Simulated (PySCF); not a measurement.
**Np⁸¹⁺, Np⁸²⁺: ionisation energies in even-tempered 16s12p4d4f**

Wanted: the ionisation energy of neptunium, up a ladder of methods.

The numbers are computed with PySCF 2.14.0 (unrestricted determinants in a Gaussian basis, no spin-orbit coupling in the energies), except any that are marked as measured or tabulated.

### 1 The system

```
Element                                   : neptunium (Z = 93)
Basis                                     : an uncontracted even-tempered set (16 s from 30 bohr⁻², ratio 2.5; 12 p from 39 bohr⁻², ratio 2.5; 4 d from 140 bohr⁻², ratio 2.7; 4 f from 210 bohr⁻², ratio 2.7)
Hamiltonian                               : the spin-free X2C one-electron Hamiltonian (Gaussian nucleus)
State 1                                   : Np⁸¹⁺: [Ne] 3s2, closed-shell 1S
State 2                                   : Np⁸²⁺: [Ne] 3s1, 2S determinant
Needed too, but not shown                 : Np⁸³⁺ [Ne] (1S)
Methods                                   : UHF, LDA, PBE, PBE0, r2SCAN, M06-L, B97-3, MP2
Core shells frozen in the correlated runs : outer shells: 1s2 (for Np⁸¹⁺)
```

Outer shells as boxes (Hund's rule):

Np81+ [Ne] 3s2
```
[Ne] core
3s [↑↓]
```

Np82+ [Ne] 3s1
```
[Ne] core
3s [↑ ]
```

The runs were made by one driver on top of PySCF. The scripts below sum up each run's settings (the driver also hands on starting orbitals that pick excited configurations, and frozen orbitals as a list rather than a count), and the logs come from the driver's own runs. The driver starts from symmetry-adapted Hartree-Fock orbitals, holds the occupation by maximum overlap and uses a logarithmic radial grid for functionals, so a plain start would take other cycles.

The integrals over 100 functions and the set-up took 0.16 s of CPU time.

### 2 Np⁸¹⁺

#### UHF

The input, input.py:

```python
from pyscf import gto, scf, dft, mp, cc
mol = gto.M(atom="Np 0 0 0", charge=81, spin=0, symmetry="D2h",
            basis=gto.etbs([(0, 16, 30, 2.5), (1, 12, 39, 2.5), (2, 4, 140, 2.7), (3, 4, 210, 2.7)]),
            nucmod="G")
mf = scf.UHF(mol).sfx2c1e()
mf.irrep_nelec = {'Ag': (3, 3), 'B1u': (1, 1), 'B2u': (1, 1), 'B3u': (1, 1)}
mf.kernel()
```

The program printed:

```text
damping factor = 0
level_shift factor = 0
DIIS = <class 'pyscf.scf.diis.CDIIS'>
diis_start_cycle = 1
diis_space = 10
diis_damp = 0
SCF conv_tol = 1e-09
SCF conv_tol_grad = None
number electrons alpha = 6  beta = 6
cycle= 1 E= -19487.3297944191  delta_E= 2.55e-11  |g|= 5.62e-09  |ddm|= 1.68e-09
converged SCF energy = -19487.3297944191  <S^2> = -5.3290705e-15  2S+1 = 1
```

CPU time 2 s on a shared host, the integrals not counted.

The occupied shells:

| shell | electrons | mean orbital energy (eV) | spread (eV) | rms radius (bohr) |
| --- | --- | --- | --- | --- |
| 1s | 2 | -127589.4 | 0 | 0.0150 |
| 2s | 2 | -30326.1 | 0 | 0.0600 |
| 2p | 6 | -26616.7 | 0 | 0.0565 |
| 3s | 2 | -12333.9 | 0 | 0.145 |

⟨S²⟩ = 0.000, ⟨L²⟩ = 0.00.

Spin-orbit constants on these orbitals (cm⁻¹; bare nucleus, screened nucleus, mean field): 2p 19670000, 19240000, 19140000.

The p, d and f levels are scalar averages; spin-orbit coupling splits them strongly at this Z.

#### LDA

Changes to input.py:

```diff
@@ -4,3 +4,3 @@
             nucmod="G")
-mf = scf.UHF(mol).sfx2c1e()
+mf = dft.UKS(mol, xc="LDA,VWN").sfx2c1e()
 mf.irrep_nelec = {'Ag': (3, 3), 'B1u': (1, 1), 'B2u': (1, 1), 'B3u': (1, 1)}
```

The program printed:

```text
damping factor = 0
level_shift factor = 0
DIIS = <class 'pyscf.scf.diis.CDIIS'>
diis_start_cycle = 1
diis_space = 10
diis_damp = 0
SCF conv_tol = 1e-09
SCF conv_tol_grad = None
number electrons alpha = 6  beta = 6
XC functionals = LDA,VWN
    P. A. M. Dirac.,  Math. Proc. Cambridge Philos. Soc. 26, 376 (1930)
    F. Bloch.,  Z. Phys. 57, 545 (1929)
    S. H. Vosko, L. Wilk, and M. Nusair.,  Can. J. Phys. 58, 1200 (1980)
cycle= 1 E= -19474.5839230259  delta_E= -0.0226  |g|= 0.0894  |ddm|= 0.00921
cycle= 2 E= -19474.5839279254  delta_E= -4.9e-06  |g|= 0.00387  |ddm|= 0.000345
cycle= 3 E= -19474.5839279383  delta_E= -1.29e-08  |g|= 3.97e-05  |ddm|= 1.59e-05
cycle= 4 E= -19474.5839279383  delta_E=    0  |g|= 5.81e-08  |ddm|= 1.66e-07
converged SCF energy = -19474.5839279383  <S^2> = -1.7763568e-15  2S+1 = 1
```

It used 0.16 s of CPU time after the integrals (shared host).

#### PBE

Changes to input.py:

```diff
@@ -4,3 +4,3 @@
             nucmod="G")
-mf = dft.UKS(mol, xc="LDA,VWN").sfx2c1e()
+mf = dft.UKS(mol, xc="PBE").sfx2c1e()
 mf.irrep_nelec = {'Ag': (3, 3), 'B1u': (1, 1), 'B2u': (1, 1), 'B3u': (1, 1)}
```

The program printed:

```text
damping factor = 0
level_shift factor = 0
DIIS = <class 'pyscf.scf.diis.CDIIS'>
diis_start_cycle = 1
diis_space = 10
diis_damp = 0
SCF conv_tol = 1e-09
SCF conv_tol_grad = None
number electrons alpha = 6  beta = 6
XC functionals = PBE
    J. P. Perdew, K. Burke, and M. Ernzerhof.,  Phys. Rev. Lett. 77, 3865 (1996)
    J. P. Perdew, K. Burke, and M. Ernzerhof.,  Phys. Rev. Lett. 78, 1396 (1997)
    J. P. Perdew, K. Burke, and M. Ernzerhof.,  Phys. Rev. Lett. 77, 3865 (1996)
    J. P. Perdew, K. Burke, and M. Ernzerhof.,  Phys. Rev. Lett. 78, 1396 (1997)
cycle= 1 E= -19491.1254324654  delta_E= -0.0233  |g|= 0.0403  |ddm|= 0.00944
cycle= 2 E= -19491.1254326539  delta_E= -1.88e-07  |g|= 0.000426  |ddm|= 4.82e-05
cycle= 3 E= -19491.1254326539  delta_E= -2.18e-11  |g|= 3.69e-06  |ddm|= 3.16e-07
converged SCF energy = -19491.1254326539  <S^2> = -2.6645353e-15  2S+1 = 1
```

It used 0.18 s of CPU time after the integrals (shared host).

#### PBE0

Changes to input.py:

```diff
@@ -4,3 +4,3 @@
             nucmod="G")
-mf = dft.UKS(mol, xc="PBE").sfx2c1e()
+mf = dft.UKS(mol, xc="PBE0").sfx2c1e()
 mf.irrep_nelec = {'Ag': (3, 3), 'B1u': (1, 1), 'B2u': (1, 1), 'B3u': (1, 1)}
```

The program printed:

```text
damping factor = 0
level_shift factor = 0
DIIS = <class 'pyscf.scf.diis.CDIIS'>
diis_start_cycle = 1
diis_space = 10
diis_damp = 0
SCF conv_tol = 1e-09
SCF conv_tol_grad = None
number electrons alpha = 6  beta = 6
XC functionals = PBE0
    C. Adamo and V. Barone.,  J. Chem. Phys. 110, 6158 (1999)
    M. Ernzerhof and G. E. Scuseria.,  J. Chem. Phys. 110, 5029 (1999)
cycle= 1 E= -19490.2933620702  delta_E= -0.013  |g|= 0.0274  |ddm|= 0.00698
cycle= 2 E= -19490.2933621765  delta_E= -1.06e-07  |g|= 0.000228  |ddm|= 3.82e-05
cycle= 3 E= -19490.2933621765  delta_E= -1.46e-11  |g|= 3.45e-06  |ddm|= 3.36e-07
converged SCF energy = -19490.2933621765  <S^2> = -6.2172489e-15  2S+1 = 1
```

It used 0.46 s of CPU time after the integrals (shared host).

#### r2SCAN

Changes to input.py:

```diff
@@ -4,3 +4,3 @@
             nucmod="G")
-mf = dft.UKS(mol, xc="PBE0").sfx2c1e()
+mf = dft.UKS(mol, xc="R2SCAN").sfx2c1e()
 mf.irrep_nelec = {'Ag': (3, 3), 'B1u': (1, 1), 'B2u': (1, 1), 'B3u': (1, 1)}
```

The program printed:

```text
damping factor = 0
level_shift factor = 0
DIIS = <class 'pyscf.scf.diis.CDIIS'>
diis_start_cycle = 1
diis_space = 10
diis_damp = 0
SCF conv_tol = 1e-09
SCF conv_tol_grad = None
number electrons alpha = 6  beta = 6
XC functionals = R2SCAN
    J. W. Furness, A. D. Kaplan, J. Ning, J. P. Perdew, and J. Sun.,  J. Phys. Chem. Lett. 11, 8208-8215 (2020)
    J. W. Furness, A. D. Kaplan, J. Ning, J. P. Perdew, and J. Sun.,  J. Phys. Chem. Lett. 11, 9248-9248 (2020)
    J. W. Furness, A. D. Kaplan, J. Ning, J. P. Perdew, and J. Sun.,  J. Phys. Chem. Lett. 11, 8208-8215 (2020)
    J. W. Furness, A. D. Kaplan, J. Ning, J. P. Perdew, and J. Sun.,  J. Phys. Chem. Lett. 11, 9248-9248 (2020)
cycle= 1 E= -19490.153609763  delta_E= -0.0115  |g|= 0.033  |ddm|= 0.00943
cycle= 2 E= -19490.1536098995  delta_E= -1.37e-07  |g|= 0.000407  |ddm|= 6.57e-05
cycle= 3 E= -19490.1536098996  delta_E= -9.09e-11  |g|= 1.16e-05  |ddm|= 1.2e-06
converged SCF energy = -19490.1536098996  <S^2> = -3.5527137e-15  2S+1 = 1
```

CPU time 0.35 s on a shared host, the integrals not counted.

#### M06-L

Changes to input.py:

```diff
@@ -4,3 +4,3 @@
             nucmod="G")
-mf = dft.UKS(mol, xc="R2SCAN").sfx2c1e()
+mf = dft.UKS(mol, xc="M06L").sfx2c1e()
 mf.irrep_nelec = {'Ag': (3, 3), 'B1u': (1, 1), 'B2u': (1, 1), 'B3u': (1, 1)}
```

The program printed:

```text
damping factor = 0
level_shift factor = 0
DIIS = <class 'pyscf.scf.diis.CDIIS'>
diis_start_cycle = 1
diis_space = 10
diis_damp = 0
SCF conv_tol = 1e-09
SCF conv_tol_grad = None
number electrons alpha = 6  beta = 6
XC functionals = M06L
    Y. Zhao and D. G. Truhlar.,  J. Chem. Phys. 125, 194101 (2006)
    Y. Zhao and D. G. Truhlar.,  J. Chem. Phys. 125, 194101 (2006)
    Y. Zhao and D. G. Truhlar.,  Theor. Chem. Acc. 120, 215 (2008)
cycle= 1 E= -19489.0644609552  delta_E= -0.00836  |g|= 0.266  |ddm|= 0.0117
cycle= 2 E= -19489.064461123  delta_E= -1.68e-07  |g|= 0.00391  |ddm|= 0.000165
cycle= 3 E= -19489.064461123  delta_E= -4.37e-11  |g|= 5.67e-06  |ddm|= 1.67e-06
converged SCF energy = -19489.064461123  <S^2> = -3.5527137e-15  2S+1 = 1
```

It used 0.35 s of CPU time after the integrals (shared host).

#### B97-3

Changes to input.py:

```diff
@@ -4,3 +4,3 @@
             nucmod="G")
-mf = dft.UKS(mol, xc="M06L").sfx2c1e()
+mf = dft.UKS(mol, xc="HYB_GGA_XC_B97_3").sfx2c1e()
 mf.irrep_nelec = {'Ag': (3, 3), 'B1u': (1, 1), 'B2u': (1, 1), 'B3u': (1, 1)}
```

The program printed:

```text
damping factor = 0
level_shift factor = 0
DIIS = <class 'pyscf.scf.diis.CDIIS'>
diis_start_cycle = 1
diis_space = 10
diis_damp = 0
SCF conv_tol = 1e-09
SCF conv_tol_grad = None
number electrons alpha = 6  beta = 6
XC functionals = HYB_GGA_XC_B97_3
    T. W. Keal and D. J. Tozer.,  J. Chem. Phys. 123, 121103 (2005)
cycle= 1 E= -19489.8477019486  delta_E= -0.0125  |g|= 0.049  |ddm|= 0.00841
cycle= 2 E= -19489.8477020851  delta_E= -1.37e-07  |g|= 0.000364  |ddm|= 8.42e-05
cycle= 3 E= -19489.8477020852  delta_E= -7.28e-11  |g|= 1.3e-05  |ddm|= 1.19e-06
converged SCF energy = -19489.8477020852  <S^2> = -7.1054274e-15  2S+1 = 1
```

It used 0.47 s of CPU time after the integrals (shared host).

#### MP2 (outer shells)

Changes to input.py:

```diff
@@ -4,4 +4,5 @@
             nucmod="G")
-mf = dft.UKS(mol, xc="HYB_GGA_XC_B97_3").sfx2c1e()
+mf = scf.UHF(mol).sfx2c1e()
 mf.irrep_nelec = {'Ag': (3, 3), 'B1u': (1, 1), 'B2u': (1, 1), 'B3u': (1, 1)}
 mf.kernel()
+mp.UMP2(mf, frozen=1).kernel()
```

This step left no log, only its results.

It used 0.39 s of CPU time after the integrals (shared host).

With 10 electrons correlated, the MP2 correlation energy is -0.50007 hartree (-0.12102 same spin, -0.37905 opposite spin); the SCS form gives -0.49520. Largest pairs of shells: 2p-2p -0.2437, 3s-3s -0.0812, 2p-3s -0.0768, 2s-2p -0.0740, 2s-2s -0.0136.

Radial density 4πr²ρ of Np⁸¹⁺ at UHF, without picture-change correction:

```
r (bohr)  density
0.000242     7.87
0.000408     14.6
0.000686     26.5
 0.00115     45.8
 0.00194     74.8
 0.00326      111
 0.00549      139
 0.00923      136
  0.0155      107
  0.0261      121
  0.0439      152
  0.0739     67.9
   0.124     24.1
   0.209     4.33
   0.352   0.0435
```

### 3 Np⁸²⁺

#### UHF

The input, input.py:

```python
from pyscf import gto, scf, dft, mp, cc
mol = gto.M(atom="Np 0 0 0", charge=82, spin=1, symmetry="D2h",
            basis=gto.etbs([(0, 16, 30, 2.5), (1, 12, 39, 2.5), (2, 4, 140, 2.7), (3, 4, 210, 2.7)]),
            nucmod="G")
mf = scf.UHF(mol).sfx2c1e()
mf.irrep_nelec = {'Ag': (3, 2), 'B1u': (1, 1), 'B2u': (1, 1), 'B3u': (1, 1)}
mf.kernel()
```

The program printed:

```text
damping factor = 0
level_shift factor = 0
DIIS = <class 'pyscf.scf.diis.CDIIS'>
diis_start_cycle = 1
diis_space = 10
diis_damp = 0
SCF conv_tol = 1e-09
SCF conv_tol_grad = None
number electrons alpha = 6  beta = 5
cycle= 1 E= -19034.0779639263  delta_E= -7.28e-12  |g|= 1.1e-08  |ddm|= 2.2e-09
converged SCF energy = -19034.0779639263  <S^2> = 0.75000075  2S+1 = 2.0000008
```

It used 0.68 s of CPU time after the integrals (shared host).

The occupied shells:

| shell | electrons | mean orbital energy (eV) | spread (eV) | rms radius (bohr) |
| --- | --- | --- | --- | --- |
| 1s α | 1 | -127879.2 | 0 | 0.0150 |
| 1s β | 1 | -127852.0 | 0 | 0.0150 |
| 2s α | 1 | -30562.1 | 0 | 0.0599 |
| 2s β | 1 | -30536.6 | 0 | 0.0599 |
| 2p α | 3 | -26854.1 | 0 | 0.0564 |
| 2p β | 3 | -26845.4 | 0 | 0.0564 |
| 3s α | 1 | -12516.0 | 0 | 0.144 |

⟨S²⟩ = 0.750, ⟨L²⟩ = 0.00.

The p, d and f levels are scalar averages; spin-orbit coupling splits them strongly at this Z.

#### LDA

Changes to input.py:

```diff
@@ -4,3 +4,3 @@
             nucmod="G")
-mf = scf.UHF(mol).sfx2c1e()
+mf = dft.UKS(mol, xc="LDA,VWN").sfx2c1e()
 mf.irrep_nelec = {'Ag': (3, 2), 'B1u': (1, 1), 'B2u': (1, 1), 'B3u': (1, 1)}
```

The program printed:

```text
damping factor = 0
level_shift factor = 0
DIIS = <class 'pyscf.scf.diis.CDIIS'>
diis_start_cycle = 1
diis_space = 10
diis_damp = 0
SCF conv_tol = 1e-09
SCF conv_tol_grad = None
number electrons alpha = 6  beta = 5
XC functionals = LDA,VWN
    P. A. M. Dirac.,  Math. Proc. Cambridge Philos. Soc. 26, 376 (1930)
    F. Bloch.,  Z. Phys. 57, 545 (1929)
    S. H. Vosko, L. Wilk, and M. Nusair.,  Can. J. Phys. 58, 1200 (1980)
cycle= 1 E= -19021.1203055945  delta_E= -0.0211  |g|= 0.0872  |ddm|= 0.00817
cycle= 2 E= -19021.1203100127  delta_E= -4.42e-06  |g|= 0.00361  |ddm|= 0.000266
cycle= 3 E= -19021.1203100235  delta_E= -1.09e-08  |g|= 3.87e-05  |ddm|= 1.05e-05
cycle= 4 E= -19021.1203100236  delta_E= -1.82e-11  |g|= 6.8e-08  |ddm|= 1.15e-07
converged SCF energy = -19021.1203100236  <S^2> = 0.75000057  2S+1 = 2.0000006
```

It used 0.15 s of CPU time after the integrals (shared host).

#### PBE

Changes to input.py:

```diff
@@ -4,3 +4,3 @@
             nucmod="G")
-mf = dft.UKS(mol, xc="LDA,VWN").sfx2c1e()
+mf = dft.UKS(mol, xc="PBE").sfx2c1e()
 mf.irrep_nelec = {'Ag': (3, 2), 'B1u': (1, 1), 'B2u': (1, 1), 'B3u': (1, 1)}
```

The program printed:

```text
damping factor = 0
level_shift factor = 0
DIIS = <class 'pyscf.scf.diis.CDIIS'>
diis_start_cycle = 1
diis_space = 10
diis_damp = 0
SCF conv_tol = 1e-09
SCF conv_tol_grad = None
number electrons alpha = 6  beta = 5
XC functionals = PBE
    J. P. Perdew, K. Burke, and M. Ernzerhof.,  Phys. Rev. Lett. 77, 3865 (1996)
    J. P. Perdew, K. Burke, and M. Ernzerhof.,  Phys. Rev. Lett. 78, 1396 (1997)
    J. P. Perdew, K. Burke, and M. Ernzerhof.,  Phys. Rev. Lett. 77, 3865 (1996)
    J. P. Perdew, K. Burke, and M. Ernzerhof.,  Phys. Rev. Lett. 78, 1396 (1997)
cycle= 1 E= -19037.3749425256  delta_E= -0.0221  |g|= 0.0396  |ddm|= 0.00813
cycle= 2 E= -19037.3749427323  delta_E= -2.07e-07  |g|= 0.000393  |ddm|= 4.55e-05
cycle= 3 E= -19037.3749427323  delta_E= -3.27e-11  |g|= 7.95e-07  |ddm|= 3.19e-07
converged SCF energy = -19037.3749427323  <S^2> = 0.75000029  2S+1 = 2.0000003
```

CPU time 0.18 s on a shared host, the integrals not counted.

#### PBE0

Changes to input.py:

```diff
@@ -4,3 +4,3 @@
             nucmod="G")
-mf = dft.UKS(mol, xc="PBE").sfx2c1e()
+mf = dft.UKS(mol, xc="PBE0").sfx2c1e()
 mf.irrep_nelec = {'Ag': (3, 2), 'B1u': (1, 1), 'B2u': (1, 1), 'B3u': (1, 1)}
```

The program printed:

```text
damping factor = 0
level_shift factor = 0
DIIS = <class 'pyscf.scf.diis.CDIIS'>
diis_start_cycle = 1
diis_space = 10
diis_damp = 0
SCF conv_tol = 1e-09
SCF conv_tol_grad = None
number electrons alpha = 6  beta = 5
XC functionals = PBE0
    C. Adamo and V. Barone.,  J. Chem. Phys. 110, 6158 (1999)
    M. Ernzerhof and G. E. Scuseria.,  J. Chem. Phys. 110, 5029 (1999)
cycle= 1 E= -19036.6574988212  delta_E= -0.0124  |g|= 0.0271  |ddm|= 0.00608
cycle= 2 E= -19036.6574989417  delta_E= -1.21e-07  |g|= 0.000217  |ddm|= 5.57e-05
cycle= 3 E= -19036.6574989417  delta_E= 1.09e-11  |g|= 2.04e-06  |ddm|= 3.11e-07
converged SCF energy = -19036.6574989417  <S^2> = 0.75000028  2S+1 = 2.0000003
```

It used 0.46 s of CPU time after the integrals (shared host).

#### r2SCAN

Changes to input.py:

```diff
@@ -4,3 +4,3 @@
             nucmod="G")
-mf = dft.UKS(mol, xc="PBE0").sfx2c1e()
+mf = dft.UKS(mol, xc="R2SCAN").sfx2c1e()
 mf.irrep_nelec = {'Ag': (3, 2), 'B1u': (1, 1), 'B2u': (1, 1), 'B3u': (1, 1)}
```

The program printed:

```text
damping factor = 0
level_shift factor = 0
DIIS = <class 'pyscf.scf.diis.CDIIS'>
diis_start_cycle = 1
diis_space = 10
diis_damp = 0
SCF conv_tol = 1e-09
SCF conv_tol_grad = None
number electrons alpha = 6  beta = 5
XC functionals = R2SCAN
    J. W. Furness, A. D. Kaplan, J. Ning, J. P. Perdew, and J. Sun.,  J. Phys. Chem. Lett. 11, 8208-8215 (2020)
    J. W. Furness, A. D. Kaplan, J. Ning, J. P. Perdew, and J. Sun.,  J. Phys. Chem. Lett. 11, 9248-9248 (2020)
    J. W. Furness, A. D. Kaplan, J. Ning, J. P. Perdew, and J. Sun.,  J. Phys. Chem. Lett. 11, 8208-8215 (2020)
    J. W. Furness, A. D. Kaplan, J. Ning, J. P. Perdew, and J. Sun.,  J. Phys. Chem. Lett. 11, 9248-9248 (2020)
cycle= 1 E= -19036.9181342808  delta_E= -0.0107  |g|= 0.0333  |ddm|= 0.00701
cycle= 2 E= -19036.918134445  delta_E= -1.64e-07  |g|= 0.000518  |ddm|= 5.41e-05
cycle= 3 E= -19036.9181344451  delta_E= -1.6e-10  |g|= 1.54e-05  |ddm|= 1.41e-06
converged SCF energy = -19036.9181344451  <S^2> = 0.75000115  2S+1 = 2.0000011
```

CPU time 0.33 s on a shared host, the integrals not counted.

#### M06-L

Changes to input.py:

```diff
@@ -4,3 +4,3 @@
             nucmod="G")
-mf = dft.UKS(mol, xc="R2SCAN").sfx2c1e()
+mf = dft.UKS(mol, xc="M06L").sfx2c1e()
 mf.irrep_nelec = {'Ag': (3, 2), 'B1u': (1, 1), 'B2u': (1, 1), 'B3u': (1, 1)}
```

The program printed:

```text
damping factor = 0
level_shift factor = 0
DIIS = <class 'pyscf.scf.diis.CDIIS'>
diis_start_cycle = 1
diis_space = 10
diis_damp = 0
SCF conv_tol = 1e-09
SCF conv_tol_grad = None
number electrons alpha = 6  beta = 5
XC functionals = M06L
    Y. Zhao and D. G. Truhlar.,  J. Chem. Phys. 125, 194101 (2006)
    Y. Zhao and D. G. Truhlar.,  J. Chem. Phys. 125, 194101 (2006)
    Y. Zhao and D. G. Truhlar.,  Theor. Chem. Acc. 120, 215 (2008)
cycle= 1 E= -19035.8792466688  delta_E= -0.00762  |g|= 0.274  |ddm|= 0.0095
cycle= 2 E= -19035.8792468325  delta_E= -1.64e-07  |g|= 0.004  |ddm|= 0.000149
cycle= 3 E= -19035.8792468325  delta_E= -4.73e-11  |g|= 5.41e-06  |ddm|= 1.69e-06
converged SCF energy = -19035.8792468325  <S^2> = 0.75000181  2S+1 = 2.0000018
```

It used 0.34 s of CPU time after the integrals (shared host).

#### B97-3

Changes to input.py:

```diff
@@ -4,3 +4,3 @@
             nucmod="G")
-mf = dft.UKS(mol, xc="M06L").sfx2c1e()
+mf = dft.UKS(mol, xc="HYB_GGA_XC_B97_3").sfx2c1e()
 mf.irrep_nelec = {'Ag': (3, 2), 'B1u': (1, 1), 'B2u': (1, 1), 'B3u': (1, 1)}
```

The program printed:

```text
damping factor = 0
level_shift factor = 0
DIIS = <class 'pyscf.scf.diis.CDIIS'>
diis_start_cycle = 1
diis_space = 10
diis_damp = 0
SCF conv_tol = 1e-09
SCF conv_tol_grad = None
number electrons alpha = 6  beta = 5
XC functionals = HYB_GGA_XC_B97_3
    T. W. Keal and D. J. Tozer.,  J. Chem. Phys. 123, 121103 (2005)
cycle= 1 E= -19036.2770503576  delta_E= -0.0116  |g|= 0.0493  |ddm|= 0.00688
cycle= 2 E= -19036.2770505191  delta_E= -1.61e-07  |g|= 0.000379  |ddm|= 0.000108
cycle= 3 E= -19036.2770505192  delta_E= -9.82e-11  |g|= 1.33e-05  |ddm|= 1.13e-06
converged SCF energy = -19036.2770505192  <S^2> = 0.7500005  2S+1 = 2.0000005
```

CPU time 0.47 s on a shared host, the integrals not counted.

#### MP2 (outer shells)

Changes to input.py:

```diff
@@ -4,4 +4,5 @@
             nucmod="G")
-mf = dft.UKS(mol, xc="HYB_GGA_XC_B97_3").sfx2c1e()
+mf = scf.UHF(mol).sfx2c1e()
 mf.irrep_nelec = {'Ag': (3, 2), 'B1u': (1, 1), 'B2u': (1, 1), 'B3u': (1, 1)}
 mf.kernel()
+mp.UMP2(mf, frozen=1).kernel()
```

The driver printed no log here.

CPU time 0.38 s on a shared host, the integrals not counted.

With 9 electrons correlated, the MP2 correlation energy is -0.38693 hartree (-0.10697 same spin, -0.27996 opposite spin); the SCS form gives -0.37161. Largest pairs of shells: 2p-2p -0.2460, 2s-2p -0.0816, 2p-3s -0.0387, 2s-2s -0.0146, 2s-3s -0.0061.

Radial density 4πr²ρ of Np⁸²⁺ at UHF, without picture-change correction:

```
r (bohr)  density  spin density
0.000242     7.71         0.162
0.000408     14.3         0.299
0.000686     26.0         0.539
 0.00115     45.0         0.918
 0.00194     73.5         1.451
 0.00326      109         1.996
 0.00549      137         2.076
 0.00923      135         1.090
  0.0155      107        -0.007
  0.0261      119         2.129
  0.0439      149         3.051
  0.0739     67.3         0.533
   0.124     14.5         9.718
   0.209     2.14         2.117
   0.352   0.0209         0.021
```

### 4 How the shells move

Highest occupied Hartree-Fock shell of each state: Np⁸¹⁺ 3s at -12333.9 eV; Np⁸²⁺ 3s α at -12516.0 eV.

### 5 The energy differences

Ionisation energy: Np⁸¹⁺ [Ne] 3s2 (1S) → Np⁸²⁺ [Ne] 3s1 (2S).

| method | value (eV) | less the reference (eV) | CPU time, both states (s) |
| --- | --- | --- | --- |
| UHF | 12333.6 | +13.6 | 2.6 |
| LDA | 12339.4 | +19.4 | 0.31 |
| PBE | 12347.2 | +27.2 | 0.36 |
| PBE0 | 12344.1 | +24.1 | 0.92 |
| r2SCAN | 12333.2 | +13.2 | 0.68 |
| M06-L | 12331.8 | +11.8 | 0.69 |
| B97-3 | 12342.3 | +22.3 | 0.94 |
| MP2 (outer shells) | 12336.7 | +16.7 | 3.4 |
| SCS-MP2 (outer shells) | 12337.0 | +17.0 | 3.4 |

Reference: 12320 ± 160 eV (theoretical estimate listed by NIST; NIST Atomic Spectra Database, ionization energies). For this ion Breit and QED terms and the two-electron picture change, all absent here, are large against electron correlation.

Ionisation energy: Np⁸²⁺ [Ne] 3s1 (2S) → Np⁸³⁺ [Ne] (1S).

```
                method  value (eV)  less the reference (eV)
                   UHF     12515.8                    +15.8
                   LDA     12520.0                    +20.0
                   PBE     12528.9                    +28.9
                  PBE0     12525.7                    +25.7
                r2SCAN     12514.8                    +14.8
                 M06-L     12510.1                    +10.1
                 B97-3     12522.1                    +22.1
    MP2 (outer shells)     12516.7                    +16.7
SCS-MP2 (outer shells)     12516.6                    +16.6
```

Reference: 12500 ± 170 eV (theoretical estimate listed by NIST; NIST Atomic Spectra Database, ionization energies). For this ion Breit and QED terms and the two-electron picture change, all absent here, are large against electron correlation.

The differences also use runs on Np⁸³⁺ [Ne] (1S), which are not shown here. Times are CPU seconds on a shared host without the integrals; correlated rows include their Hartree-Fock run, whose time holds the symmetry-adapted start and any spin-orbit constants, while functionals begin from orbitals already made.

### 6 What came out

```
                quantity                                                              value
ionisation energy, Np⁸¹⁺  UHF 12333.6, MP2 (outer shells) 12336.7 eV; reference 12320 ± 160
ionisation energy, Np⁸²⁺  UHF 12515.8, MP2 (outer shells) 12516.7 eV; reference 12500 ± 170
```

What this shows: For the first difference the methods span 15.382 eV, from M06-L (12331.8) to PBE (12347.2). The reference is uncertain or not like for like (spin-orbit coupling or other relativistic terms), so no ranking of close methods is drawn. The basis is finite, and no extrapolation was made.
